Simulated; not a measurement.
# C6H16Ge: one molecule under many settings

How do the results and run time of C6H16Ge respond when the settings are drawn wide?

Program: an electronic-structure code, Gaussian basis. Level of theory: the settings change from run to run. These are calculated values, not measurements.

## 1. The relaxed structure

The structure was relaxed beforehand with PBE0-D4 in a triple-zeta def2 set.

23 atoms, charge 0, spin multiplicity 1.

Atoms are counted from 1 here; the program's logs count them from 0.

Bond lengths: C1–C2 1.523 Å, C1–H8 1.096 Å, C1–H9 1.094 Å, C1–H10 1.092 Å, C2–C3 1.523 Å, C2–Ge4 1.974 Å, C2–H11 1.096 Å, C3–H12 1.096 Å, C3–H13 1.094 Å, C3–H14 1.093 Å, Ge4–C5 1.977 Å, Ge4–H15 1.548 Å, Ge4–H16 1.548 Å, C5–C6 1.523 Å, C5–C7 1.523 Å, C5–H17 1.096 Å, C6–H18 1.093 Å, C6–H19 1.093 Å and more. Angles: C2–C1–H8 110.8°, C2–C1–H9 111.4°, C2–C1–H10 112.3°, H8–C1–H9 107.2°, H8–C1–H10 107.4°, H9–C1–H10 107.6°, C1–C2–C3 111.3°, C1–C2–Ge4 112.3°, C1–C2–H11 108.7°, C3–C2–Ge4 110.0°, C3–C2–H11 108.5°, Ge4–C2–H11 105.7°, C2–C3–H12 110.9°, C2–C3–H13 111.2°, C2–C3–H14 112.1°, H12–C3–H13 107.2°, H12–C3–H14 107.7°, H13–C3–H14 107.6° and more.

Coordinates:

```
C    -0.0277   -1.5277   -1.2882
C     0.1343   -1.4811    0.2250
C    -0.4240   -2.7371    0.8811
Ge   -0.6994    0.1227    1.0191
C     0.0237    1.8268    0.3262
C    -0.5819    2.2193   -1.0147
C     1.5454    1.7899    0.2706
H     0.4176   -2.4411   -1.6983
H    -1.0836   -1.5249   -1.5764
H     0.4518   -0.6800   -1.7827
H     1.2023   -1.4094    0.4624
H     0.0624   -3.6346    0.4828
H    -1.4971   -2.8389    0.6913
H    -0.2793   -2.7340    1.9643
H    -0.4698    0.0730    2.5487
H    -2.2246    0.0644    0.7609
H    -0.2766    2.5741    1.0698
H    -1.6717    2.2809   -0.9679
H    -0.3274    1.5019   -1.7996
H    -0.2069    3.1967   -1.3383
H     1.9006    1.0478   -0.4510
H     1.9873    1.5444    1.2401
H     1.9493    2.7598   -0.0395
```

## 2. BLYP/x2c-TZVPPall

Set apart from the defaults: atoms shaken by 0.03 Å, D3(BJ) with three-body dispersion.

The input, in.yaml:

```yaml
crystal:
  periodic: [false, false, false]
  atoms:
    - {symbol: C, position_ang: [-0.051493, -1.533792, -1.301969]}
    - {symbol: C, position_ang: [0.145290, -1.478993, 0.258763]}
    - {symbol: C, position_ang: [-0.463520, -2.722195, 0.868342]}
    - {symbol: Ge, position_ang: [-0.715284, 0.164586, 0.981933]}
    - {symbol: C, position_ang: [0.072860, 1.743391, 0.322194]}
    - {symbol: C, position_ang: [-0.566386, 2.204744, -1.012061]}
    - {symbol: C, position_ang: [1.536111, 1.808844, 0.293133]}
    - {symbol: H, position_ang: [0.399786, -2.386322, -1.708939]}
    - {symbol: H, position_ang: [-1.086898, -1.505022, -1.536592]}
    - {symbol: H, position_ang: [0.459235, -0.676312, -1.841617]}
    - {symbol: H, position_ang: [1.242665, -1.396472, 0.497895]}
    - {symbol: H, position_ang: [0.088071, -3.667434, 0.477613]}
    - {symbol: H, position_ang: [-1.468855, -2.808007, 0.649563]}
    - {symbol: H, position_ang: [-0.316074, -2.734017, 1.992148]}
    - {symbol: H, position_ang: [-0.493566, 0.095595, 2.572839]}
    - {symbol: H, position_ang: [-2.229125, 0.043800, 0.750306]}
    - {symbol: H, position_ang: [-0.259619, 2.573625, 1.038459]}
    - {symbol: H, position_ang: [-1.687327, 2.347841, -0.931492]}
    - {symbol: H, position_ang: [-0.304790, 1.471602, -1.788069]}
    - {symbol: H, position_ang: [-0.198262, 3.216572, -1.345204]}
    - {symbol: H, position_ang: [1.878176, 1.134415, -0.483294]}
    - {symbol: H, position_ang: [1.991880, 1.552683, 1.272366]}
    - {symbol: H, position_ang: [1.961284, 2.695067, -0.051621]}
basis:
  gaussian: {orbitals: x2c-TZVPPall}
hamiltonian: {xc: {name: BLYP}, dispersion: d3bjatm}
output: {forces: true}
```

Run with:

```bash
dft run in.yaml --threads 4 --pin off --events-out ev --progress --plain --max-ram 46080MiB --backend cuda --devices 0, --max-vram 37GiB
```

The program printed, shortened:

```text
Functional definition: BLYP
  name "BLYP"
  cite "Becke, Phys. Rev. A 38, 3098 (1988) doi:10.1103/PhysRevA.38.3098"
  cite "Lee, Yang & Parr, Phys. Rev. B 37, 785 (1988) doi:10.1103/PhysRevB.37.785"
[...]
2404 factors; their error is unknown
[...]
mean field -63597.22496015 eV, -2337.1549095381 hartree, gradient 6.2e-5 eV, S^2 0.000000; 0 other end points of the search recorded, 0 dependent functions left out
[...]
reference -63597.22547743 eV, -2337.1549285478 hartree; 42, 42 occupied and 416, 416 virtual orbitals, 2404 factors
Total energy: -63598.43553847 eV, -2337.1993974709 hartree
Relativity: scalar
Atom 0 at    -0.051493    -1.533792    -1.301969 Å, force     1.323620     2.358108     0.882127 eV/Å
Atom 1 at     0.145290    -1.478993     0.258763 Å, force     0.586362     0.410755    -1.036532 eV/Å
Atom 2 at    -0.463520    -2.722195     0.868342 Å, force     3.438958    -1.375414     1.416186 eV/Å
Atom 3 at    -0.715284     0.164586     0.981933 Å, force    -0.090026    -1.785632     1.723467 eV/Å
Atom 4 at     0.072860     1.743391     0.322194 Å, force    -2.042629     3.955191     0.251390 eV/Å
Atom 5 at    -0.566386     2.204744    -1.012061 Å, force    -0.519538     0.627976    -0.350327 eV/Å
Atom 6 at     1.536111     1.808844     0.293133 Å, force     1.263679    -2.134570     0.510670 eV/Å
Atom 7 at     0.399786    -2.386322    -1.708939 Å, force     0.571479    -1.699097    -0.605428 eV/Å
Atom 8 at    -1.086898    -1.505022    -1.536592 Å, force    -1.117387    -0.047434    -0.380055 eV/Å
Atom 9 at     0.459235    -0.676312    -1.841617 Å, force    -0.567794    -0.565285     0.616650 eV/Å
Atom 10 at     1.242665    -1.396472     0.497895 Å, force    -0.800464    -0.135590    -0.160632 eV/Å
Atom 11 at     0.088071    -3.667434     0.477613 Å, force    -0.850615     1.159977     0.463686 eV/Å
Atom 12 at    -1.468855    -2.808007     0.649563 Å, force    -2.325802    -0.272929    -0.457834 eV/Å
Atom 13 at    -0.316074    -2.734017     1.992148 Å, force    -0.285714    -0.035797    -0.939408 eV/Å
Atom 14 at    -0.493566     0.095595     2.572839 Å, force    -0.117296     0.091835    -0.651154 eV/Å
Atom 15 at    -2.229125     0.043800     0.750306 Å, force    -0.179098     0.152787    -0.133557 eV/Å
Atom 16 at    -0.259619     2.573625     1.038459 Å, force     0.159168    -0.959211    -0.330830 eV/Å
Atom 17 at    -1.687327     2.347841    -0.931492 Å, force     0.979724    -0.512356    -0.126655 eV/Å
Atom 18 at    -0.304790     1.471602    -1.788069 Å, force    -0.343138     0.205021    -0.212793 eV/Å
Atom 19 at    -0.198262     3.216572    -1.345204 Å, force     0.041161    -0.763958     0.298590 eV/Å
Atom 20 at     1.878176     1.134415    -0.483294 Å, force     0.504547    -0.870783    -0.049154 eV/Å
Atom 21 at     1.991880     1.552683     1.272366 Å, force    -0.005222    -0.039347    -0.453766 eV/Å
Atom 22 at     1.961284     2.695067    -0.051621 Å, force     0.376024     2.235753    -0.274640 eV/Å
Dipole moment:     0.116563     0.094759    -0.163985 e Å
```

Run time: 3.3 s. Hardware: 1 × H100 (card shared with other runs) with 4 threads of AMD EPYC 7R13, shared host; peak host memory 1 GiB.

Largest force 4.459 eV/Å, dipole 1.07 D.

## 3. rPW86-PBE/pcseg-2

Options: atoms shaken by 0.08 Å, density fitting with def2-universal-jkfit.

The input, in.yaml:

```yaml
crystal:
  periodic: [false, false, false]
  atoms:
    - {symbol: C, position_ang: [-0.220896, -1.484454, -1.472565]}
    - {symbol: C, position_ang: [0.059081, -1.449602, 0.314071]}
    - {symbol: C, position_ang: [-0.502219, -2.634266, 0.815234]}
    - {symbol: Ge, position_ang: [-0.721044, -0.020756, 0.902016]}
    - {symbol: C, position_ang: [0.023142, 1.768020, 0.481252]}
    - {symbol: C, position_ang: [-0.474504, 2.236359, -0.913659]}
    - {symbol: C, position_ang: [1.536098, 1.749127, 0.240320]}
    - {symbol: H, position_ang: [0.236238, -2.320477, -1.667172]}
    - {symbol: H, position_ang: [-1.165077, -1.490994, -1.508796]}
    - {symbol: H, position_ang: [0.476581, -0.761309, -1.767630]}
    - {symbol: H, position_ang: [1.389267, -1.373496, 0.488108]}
    - {symbol: H, position_ang: [0.042966, -3.678130, 0.441548]}
    - {symbol: H, position_ang: [-1.504915, -2.746340, 0.670517]}
    - {symbol: H, position_ang: [-0.233536, -2.860944, 2.073321]}
    - {symbol: H, position_ang: [-0.556688, 0.059662, 2.529416]}
    - {symbol: H, position_ang: [-2.363500, -0.016919, 0.515304]}
    - {symbol: H, position_ang: [-0.214191, 2.596618, 1.134879]}
    - {symbol: H, position_ang: [-1.633867, 2.375045, -0.891823]}
    - {symbol: H, position_ang: [-0.373104, 1.532627, -1.725427]}
    - {symbol: H, position_ang: [-0.149713, 3.330231, -1.301630]}
    - {symbol: H, position_ang: [1.789172, 1.109900, -0.439074]}
    - {symbol: H, position_ang: [2.006735, 1.542683, 1.254840]}
    - {symbol: H, position_ang: [1.862865, 2.846140, 0.041755]}
basis:
  gaussian: {orbitals: pcseg-2, fitting: {mean_field: def2-universal-jkfit}}
hamiltonian: {xc: {name: rPW86-PBE}}
output: {forces: true}
```

Same command.

The program printed, shortened:

```text
Functional definition: rPW86-PBE
  name "rPW86-PBE"
  cite "Murray, Lee & Langreth, J. Chem. Theory Comput. 5, 2754 (2009) doi:10.1021/ct900365q"
  cite "Perdew, Burke & Ernzerhof, Phys. Rev. Lett. 77, 3865 (1996) doi:10.1103/PhysRevLett.77.3865"
  parent pbe
[...]
1004 factors; integrals over basis functions are off by at most 1.3e0 eV
[...]
mean field -63037.75902593 eV, -2316.5949156754 hartree, gradient 2.8e-5 eV, S^2 0.000000; 0 other end points of the search recorded, 0 dependent functions left out
[...]
reference -63037.75920777 eV, -2316.5949223578 hartree; 42, 42 occupied and 405, 405 virtual orbitals, 1004 factors
Total energy: -63037.75920777 eV, -2316.5949223578 hartree
Atom 0 at    -0.220896    -1.484454    -1.472565 Å, force     5.933978     2.720183     5.336861 eV/Å
Atom 1 at     0.059081    -1.449602     0.314071 Å, force     6.687001    -1.993940    -5.152077 eV/Å
[...]
Atom 13 at    -0.233536    -2.860944     2.073321 Å, force    -1.070831     1.006214    -3.052923 eV/Å
Atom 14 at    -0.556688     0.059662     2.529416 Å, force    -0.347863    -0.330711    -0.765402 eV/Å
Atom 15 at    -2.363500    -0.016919     0.515304 Å, force     1.420724    -0.093372     0.339299 eV/Å
Atom 16 at    -0.214191     2.596618     1.134879 Å, force    -0.303237    -0.276455     0.803765 eV/Å
Atom 17 at    -1.633867     2.375045    -0.891823 Å, force     1.477417    -0.194313     0.058802 eV/Å
Atom 18 at    -0.373104     1.532627    -1.725427 Å, force     0.603121    -0.346596    -0.332308 eV/Å
Atom 19 at    -0.149713     3.330231    -1.301630 Å, force    -0.089046    -2.308710     0.996105 eV/Å
Atom 20 at     1.789172     1.109900    -0.439074 Å, force     1.888688    -3.659424    -4.142212 eV/Å
Atom 21 at     2.006735     1.542683     1.254840 Å, force     0.114052    -0.211652    -1.144580 eV/Å
Atom 22 at     1.862865     2.846140     0.041755 Å, force    -0.262095    -1.748496    -0.202649 eV/Å
Dipole moment:     0.163606    -0.174589    -0.236345 e Å
```

It took 2.9 s on 1 × H100 (card shared with other runs) with 4 threads of AMD EPYC 7R13, shared host; peak host memory 0.95 GiB.

Largest force 8.857 eV/Å, dipole 1.62 D.

## 4. r2SCANh/6-31G*

Set apart from the defaults: D3(BJ) with three-body dispersion, high accuracy.

The input, in.yaml:

```yaml
crystal:
  periodic: [false, false, false]
  atoms:
    - {symbol: C, position_ang: [-0.027706, -1.527749, -1.288169]}
    - {symbol: C, position_ang: [0.134350, -1.481070, 0.225010]}
    - {symbol: C, position_ang: [-0.423960, -2.737097, 0.881052]}
    - {symbol: Ge, position_ang: [-0.699403, 0.122724, 1.019104]}
    - {symbol: C, position_ang: [0.023715, 1.826788, 0.326240]}
    - {symbol: C, position_ang: [-0.581867, 2.219330, -1.014687]}
    - {symbol: C, position_ang: [1.545435, 1.789859, 0.270601]}
    - {symbol: H, position_ang: [0.417589, -2.441087, -1.698344]}
    - {symbol: H, position_ang: [-1.083556, -1.524873, -1.576422]}
    - {symbol: H, position_ang: [0.451804, -0.680027, -1.782747]}
    - {symbol: H, position_ang: [1.202282, -1.409395, 0.462412]}
    - {symbol: H, position_ang: [0.062396, -3.634570, 0.482769]}
    - {symbol: H, position_ang: [-1.497052, -2.838871, 0.691286]}
    - {symbol: H, position_ang: [-0.279332, -2.734036, 1.964303]}
    - {symbol: H, position_ang: [-0.469755, 0.072954, 2.548713]}
    - {symbol: H, position_ang: [-2.224645, 0.064399, 0.760943]}
    - {symbol: H, position_ang: [-0.276587, 2.574142, 1.069838]}
    - {symbol: H, position_ang: [-1.671686, 2.280877, -0.967915]}
    - {symbol: H, position_ang: [-0.327369, 1.501864, -1.799634]}
    - {symbol: H, position_ang: [-0.206855, 3.196682, -1.338253]}
    - {symbol: H, position_ang: [1.900626, 1.047774, -0.450984]}
    - {symbol: H, position_ang: [1.987301, 1.544370, 1.240115]}
    - {symbol: H, position_ang: [1.949275, 2.759812, -0.039531]}
basis:
  gaussian: {orbitals: "6-31G*"}
hamiltonian: {xc: {name: r2SCANh}, dispersion: d3bjatm}
accuracy: high
```

Run with:

```bash
dft run in.yaml --threads 4 --pin off --events-out ev --progress --plain --max-ram 46080MiB --backend cpu
```

The program printed, shortened:

```text
Functional definition: r2SCANh
  name "r2SCANh"
  cite "Bursch, Neugebauer, Ehlert & Grimme, J. Chem. Phys. 156, 134105 (2022) doi:10.1063/5.0086040"
  cite "Furness, Kaplan, Ning, Perdew & Sun, J. Phys. Chem. Lett. 11, 8208 (2020) doi:10.1021/acs.jpclett.0c02405"
  cite "Furness, Kaplan, Ning, Perdew & Sun, J. Phys. Chem. Lett. 11, 9248 (2020) doi:10.1021/acs.jpclett.0c03077"
  parent r2scan
[...]
3853 factors; integrals over basis functions are off by at most 1.8e-8 eV
[...]
mean field -62988.84841775 eV, -2314.7974839774 hartree, gradient 4.3e-8 eV, S^2 0.000000; 0 other end points of the search recorded, 0 dependent functions left out
reference -62988.84841859 eV, -2314.7974840083 hartree; 42, 42 occupied and 115, 115 virtual orbitals, 3853 factors
Total energy: -62989.03287504 eV, -2314.8042626576 hartree
```

Run time: 13 s. Hardware: 4 threads of AMD EPYC 7R13, shared host; peak memory 1.2 GiB.

## 5. rPW86-PBE/def2-TZVPP

in.yaml: that of step 4 with these lines changed.

```diff
@@ -27,4 +27,4 @@
 basis:
-  gaussian: {orbitals: "6-31G*"}
-hamiltonian: {xc: {name: r2SCANh}, dispersion: d3bjatm}
-accuracy: high
+  gaussian: {orbitals: def2-TZVPP}
+hamiltonian: {xc: {name: rPW86-PBE}}
+output: {forces: true}
```

Run with:

```bash
dft run in.yaml --threads 4 --pin off --events-out ev --progress --plain --max-ram 46080MiB --backend cuda --devices 0, --max-vram 37GiB
```

The program printed, shortened:

```text
Functional definition: rPW86-PBE
  name "rPW86-PBE"
  cite "Murray, Lee & Langreth, J. Chem. Theory Comput. 5, 2754 (2009) doi:10.1021/ct900365q"
  cite "Perdew, Burke & Ernzerhof, Phys. Rev. Lett. 77, 3865 (1996) doi:10.1103/PhysRevLett.77.3865"
  parent pbe
[...]
2382 factors; their error is unknown
[...]
mean field -63041.72027727 eV, -2316.7404889769 hartree, gradient 3.1e-5 eV, S^2 0.000000; 0 other end points of the search recorded, 0 dependent functions left out
[...]
reference -63041.72042786 eV, -2316.7404945110 hartree; 42, 42 occupied and 416, 416 virtual orbitals, 2382 factors
Total energy: -63041.72042786 eV, -2316.7404945110 hartree
Atom 0 at    -0.027706    -1.527749    -1.288169 Å, force    -0.004651    -0.008793    -0.240082 eV/Å
Atom 1 at     0.134350    -1.481070     0.225010 Å, force     0.218207    -0.104628     0.001510 eV/Å
[...]
Atom 13 at    -0.279332    -2.734036     1.964303 Å, force     0.007093    -0.023914     0.110792 eV/Å
Atom 14 at    -0.469755     0.072954     2.548713 Å, force     0.012750    -0.006754     0.178093 eV/Å
Atom 15 at    -2.224645     0.064399     0.760943 Å, force    -0.177974    -0.010147    -0.018125 eV/Å
Atom 16 at    -0.276587     2.574142     1.069838 Å, force    -0.028454     0.070199     0.070657 eV/Å
Atom 17 at    -1.671686     2.280877    -0.967915 Å, force    -0.112937     0.017822    -0.017681 eV/Å
Atom 18 at    -0.327369     1.501864    -1.799634 Å, force     0.021965    -0.065285    -0.099509 eV/Å
Atom 19 at    -0.206855     3.196682    -1.338253 Å, force     0.027880     0.108026    -0.054263 eV/Å
Atom 20 at     1.900626     1.047774    -0.450984 Å, force     0.059939    -0.065687    -0.071542 eV/Å
Atom 21 at     1.987301     1.544370     1.240115 Å, force     0.068828    -0.016406     0.090662 eV/Å
Atom 22 at     1.949275     2.759812    -0.039531 Å, force     0.063796     0.099446    -0.031870 eV/Å
Dipole moment:     0.132739     0.028150    -0.100997 e Å
```

It took 3.5 s on 1 × H100 (card shared with other runs) with 4 threads of AMD EPYC 7R13, shared host; peak host memory 1 GiB.

Largest force 0.318 eV/Å, dipole 0.81 D.

## 6. PBE0/aug-cc-pVTZ

Options: charge -1, multiplicity 2, atoms shaken by 0.15 Å, D4 dispersion, high accuracy.

The input, in.yaml:

```yaml
crystal:
  periodic: [false, false, false]
  atoms:
    - {symbol: C, position_ang: [0.032454, -1.671768, -1.206741]}
    - {symbol: C, position_ang: [0.061731, -1.546273, -0.036666]}
    - {symbol: C, position_ang: [-0.688155, -2.603260, 0.875966]}
    - {symbol: Ge, position_ang: [-0.762561, 0.269463, 0.912869]}
    - {symbol: C, position_ang: [-0.061823, 1.923422, 0.353179]}
    - {symbol: C, position_ang: [-0.533304, 2.291592, -1.064691]}
    - {symbol: C, position_ang: [1.419687, 1.667584, 0.379131]}
    - {symbol: H, position_ang: [0.250476, -2.524954, -1.691198]}
    - {symbol: H, position_ang: [-1.105308, -1.415470, -1.811426]}
    - {symbol: H, position_ang: [0.620208, -0.546211, -1.663431]}
    - {symbol: H, position_ang: [1.355096, -1.461295, 0.471985]}
    - {symbol: H, position_ang: [0.318213, -3.568480, 0.528481]}
    - {symbol: H, position_ang: [-1.580655, -2.959562, 0.718336]}
    - {symbol: H, position_ang: [-0.418261, -2.948790, 1.993025]}
    - {symbol: H, position_ang: [-0.428525, 0.183250, 2.599834]}
    - {symbol: H, position_ang: [-2.450343, 0.074813, 0.695128]}
    - {symbol: H, position_ang: [-0.262635, 2.549153, 1.065803]}
    - {symbol: H, position_ang: [-1.390270, 2.235657, -1.025837]}
    - {symbol: H, position_ang: [-0.517773, 1.348599, -1.693476]}
    - {symbol: H, position_ang: [-0.220630, 3.170117, -1.258330]}
    - {symbol: H, position_ang: [2.181972, 1.176494, -0.381678]}
    - {symbol: H, position_ang: [1.889879, 1.527865, 1.392798]}
    - {symbol: H, position_ang: [1.946080, 2.880122, 0.060541]}
basis:
  gaussian: {orbitals: aug-cc-pVTZ}
total_charge: -1
magnetization: {spin_polarized: true, initial_magnetization: 1}
hamiltonian: {xc: {name: PBE0}, dispersion: d4}
accuracy: high
```

Same command.

The program printed, shortened:

```text
Functional definition: PBE0
  name "PBE0"
  cite "Adamo & Barone, J. Chem. Phys. 110, 6158 (1999) doi:10.1063/1.478522"
  cite "Perdew, Burke & Ernzerhof, Phys. Rev. Lett. 77, 3865 (1996) doi:10.1103/PhysRevLett.77.3865"
  parent pbe
[...]
10416 factors; integrals over basis functions are off by at most 1.7e-8 eV
[...]
mean field -62977.20250293 eV, -2314.3695045018 hartree, gradient 6.1e-8 eV, S^2 0.750257; 10 other end points of the search recorded, 0 dependent functions left out
reference -62977.20250577 eV, -2314.3695046059 hartree; 43, 42 occupied and 660, 661 virtual orbitals, 10416 factors
Total energy: -62977.77298699 eV, -2314.3904694040 hartree
```

It took 57 s on 1 × H100 (card shared with other runs) with 4 threads of AMD EPYC 7R13, shared host; peak host memory 3 GiB.

⟨S²⟩ 0.750.

## 7. BLYP/cc-pVTZ-DK

Options: multiplicity 3.

The input, in.yaml:

```yaml
crystal:
  periodic: [false, false, false]
  atoms:
    - {symbol: C, position_ang: [-0.027706, -1.527749, -1.288169]}
    - {symbol: C, position_ang: [0.134350, -1.481070, 0.225010]}
    - {symbol: C, position_ang: [-0.423960, -2.737097, 0.881052]}
    - {symbol: Ge, position_ang: [-0.699403, 0.122724, 1.019104]}
    - {symbol: C, position_ang: [0.023715, 1.826788, 0.326240]}
    - {symbol: C, position_ang: [-0.581867, 2.219330, -1.014687]}
    - {symbol: C, position_ang: [1.545435, 1.789859, 0.270601]}
    - {symbol: H, position_ang: [0.417589, -2.441087, -1.698344]}
    - {symbol: H, position_ang: [-1.083556, -1.524873, -1.576422]}
    - {symbol: H, position_ang: [0.451804, -0.680027, -1.782747]}
    - {symbol: H, position_ang: [1.202282, -1.409395, 0.462412]}
    - {symbol: H, position_ang: [0.062396, -3.634570, 0.482769]}
    - {symbol: H, position_ang: [-1.497052, -2.838871, 0.691286]}
    - {symbol: H, position_ang: [-0.279332, -2.734036, 1.964303]}
    - {symbol: H, position_ang: [-0.469755, 0.072954, 2.548713]}
    - {symbol: H, position_ang: [-2.224645, 0.064399, 0.760943]}
    - {symbol: H, position_ang: [-0.276587, 2.574142, 1.069838]}
    - {symbol: H, position_ang: [-1.671686, 2.280877, -0.967915]}
    - {symbol: H, position_ang: [-0.327369, 1.501864, -1.799634]}
    - {symbol: H, position_ang: [-0.206855, 3.196682, -1.338253]}
    - {symbol: H, position_ang: [1.900626, 1.047774, -0.450984]}
    - {symbol: H, position_ang: [1.987301, 1.544370, 1.240115]}
    - {symbol: H, position_ang: [1.949275, 2.759812, -0.039531]}
basis:
  gaussian: {orbitals: cc-pVTZ-DK}
magnetization: {spin_polarized: true, initial_magnetization: 2}
hamiltonian: {xc: {name: BLYP}}
output: {forces: true}
```

The command is unchanged.

The program printed, shortened:

```text
Functional definition: BLYP
  name "BLYP"
  cite "Becke, Phys. Rev. A 38, 3098 (1988) doi:10.1103/PhysRevA.38.3098"
  cite "Lee, Yang & Parr, Phys. Rev. B 37, 785 (1988) doi:10.1103/PhysRevB.37.785"
[...]
2323 factors; their error is unknown
[...]
mean field -63591.79510987 eV, -2336.9553662210 hartree, gradient 7.5e-6 eV, S^2 2.002751; 10 other end points of the search recorded, 0 dependent functions left out
[...]
reference -63591.79560220 eV, -2336.9553843137 hartree; 43, 41 occupied and 404, 406 virtual orbitals, 2323 factors
Total energy: -63591.79560220 eV, -2336.9553843137 hartree
Relativity: scalar
Atom 0 at    -0.027706    -1.527749    -1.288169 Å, force    -0.451106     0.624984     0.166443 eV/Å
Atom 1 at     0.134350    -1.481070     0.225010 Å, force     1.706016    -3.339960    -2.118366 eV/Å
[...]
Atom 13 at    -0.279332    -2.734036     1.964303 Å, force     0.179900    -0.008540     0.363472 eV/Å
Atom 14 at    -0.469755     0.072954     2.548713 Å, force     0.341453    -0.204311     0.096642 eV/Å
Atom 15 at    -2.224645     0.064399     0.760943 Å, force     0.067428    -0.058018    -0.108382 eV/Å
Atom 16 at    -0.276587     2.574142     1.069838 Å, force    -0.388269    -0.136512     0.736756 eV/Å
Atom 17 at    -1.671686     2.280877    -0.967915 Å, force    -0.191781     0.051364    -0.012151 eV/Å
Atom 18 at    -0.327369     1.501864    -1.799634 Å, force     0.126011    -0.061184    -0.154339 eV/Å
Atom 19 at    -0.206855     3.196682    -1.338253 Å, force     0.237619     0.372331     0.081950 eV/Å
Atom 20 at     1.900626     1.047774    -0.450984 Å, force     0.102378    -0.143292    -0.243988 eV/Å
Atom 21 at     1.987301     1.544370     1.240115 Å, force     0.091692    -0.035804     0.189055 eV/Å
Atom 22 at     1.949275     2.759812    -0.039531 Å, force    -0.004569     0.488444    -0.107950 eV/Å
Dipole moment:    -0.090542    -0.057462    -0.057294 e Å
```

Wall time 16 s (1 × H100 (card shared with other runs) with 4 threads of AMD EPYC 7R13, shared host); peak host memory 1.3 GiB.

Largest force 4.307 eV/Å, dipole 0.58 D, ⟨S²⟩ 2.003.

[end of part 1 of 2]
